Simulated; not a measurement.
The system is Cs2CdSe2O6.

```
Cs Cd Se O
1.0
     2.91270    1.68165    6.93363
    -2.91270    1.68165    6.93363
     0.00000   -3.36330    6.93363
Cs Cd Se O
2 1 2 6
Direct
  0.19834 0.19834 0.19834
  0.80166 0.80166 0.80166
  0.00000 0.00000 0.00000
  0.36946 0.36946 0.36946
  0.63054 0.63054 0.63054
  0.25103 0.25103 0.70893
  0.70893 0.25103 0.25103
  0.25103 0.70893 0.25103
  0.29107 0.74897 0.74897
  0.74897 0.74897 0.29107
  0.74897 0.29107 0.74897
```

```yaml
Program: an electronic-structure code
Task: single point
Functional: PBE
Potentials_or_basis: built-in PAW
Cutoff: "420 eV (not typed: the program's choice for these potentials)"
k_mesh: 6 × 6 × 6
Occupations: fermi-dirac, width 0.05 eV
Spin: no spin polarisation
```

On this cell: pressure 4.7 GPa; largest force 1.218 eV/Å; band gap on the k mesh 3.79 eV, indirect (least direct gap 3.95 eV).

The same run follows on a disturbed copy (atoms moved at random, drawn with an rms of 0.05 Å):

```
Cs Cd Se O
1.0
     2.91270    1.68165    6.93363
    -2.91270    1.68165    6.93363
     0.00000   -3.36330    6.93363
Cs Cd Se O
2 1 2 6
Direct
  0.19536 0.19590 0.20756
  0.79856 0.80058 0.81135
  0.99980 0.00507 0.99541
  0.35879 0.36333 0.38190
  0.62900 0.63325 0.62616
  0.24689 0.25977 0.70619
  0.71646 0.24600 0.24818
  0.24177 0.71403 0.25983
  0.29820 0.74264 0.74465
  0.75105 0.75075 0.28823
  0.74496 0.29453 0.74609
```

Problem. What does the disturbed cell give?

Solution. The energy moves by +20.5 meV/atom; pressure 4.6 GPa; largest force 3.351 eV/Å; band gap on the k mesh 3.76 eV, indirect (least direct gap 3.89 eV).

Forces on the atoms (eV/Å):
```
Cs  -0.013  0.041 -0.093
Cs  -0.016  0.005 -0.210
Cd   0.055 -0.305  0.027
Se   0.133  3.344  0.186
Se   0.836  0.126  2.201
O    0.184 -2.158  1.121
O   -0.920 -0.650 -0.395
O    0.571 -0.178 -0.508
O   -1.765 -0.877 -0.968
O   -0.005  1.043 -0.815
O    0.938 -0.390 -0.545
```

Stress tensor (GPa, compression positive):
```
 3.64  0.15  0.33
 0.15  6.71 -1.60
 0.33 -1.60  3.36
```

Caveats: spin-orbit coupling is left out, which moves the levels of the heavy elements; forces of over 1 eV/Å show positions far from the minimum, so gaps and moduli don't describe the material at rest (some runs).

A k mesh can miss the band edges.

Of two timed runs behind this (PBE single point; inputs of 11 atoms), the shorter needed 9.7 s of wall time and the longer 55 s, on 4 threads of Arm Neoverse V1. Launch command: `dft run input.yaml --threads 4 --pin off --max-ram 11264MiB --backend cpu --events-out ev --progress --plain --runs-dir out`. The hosts were shared, and the program was a development build.
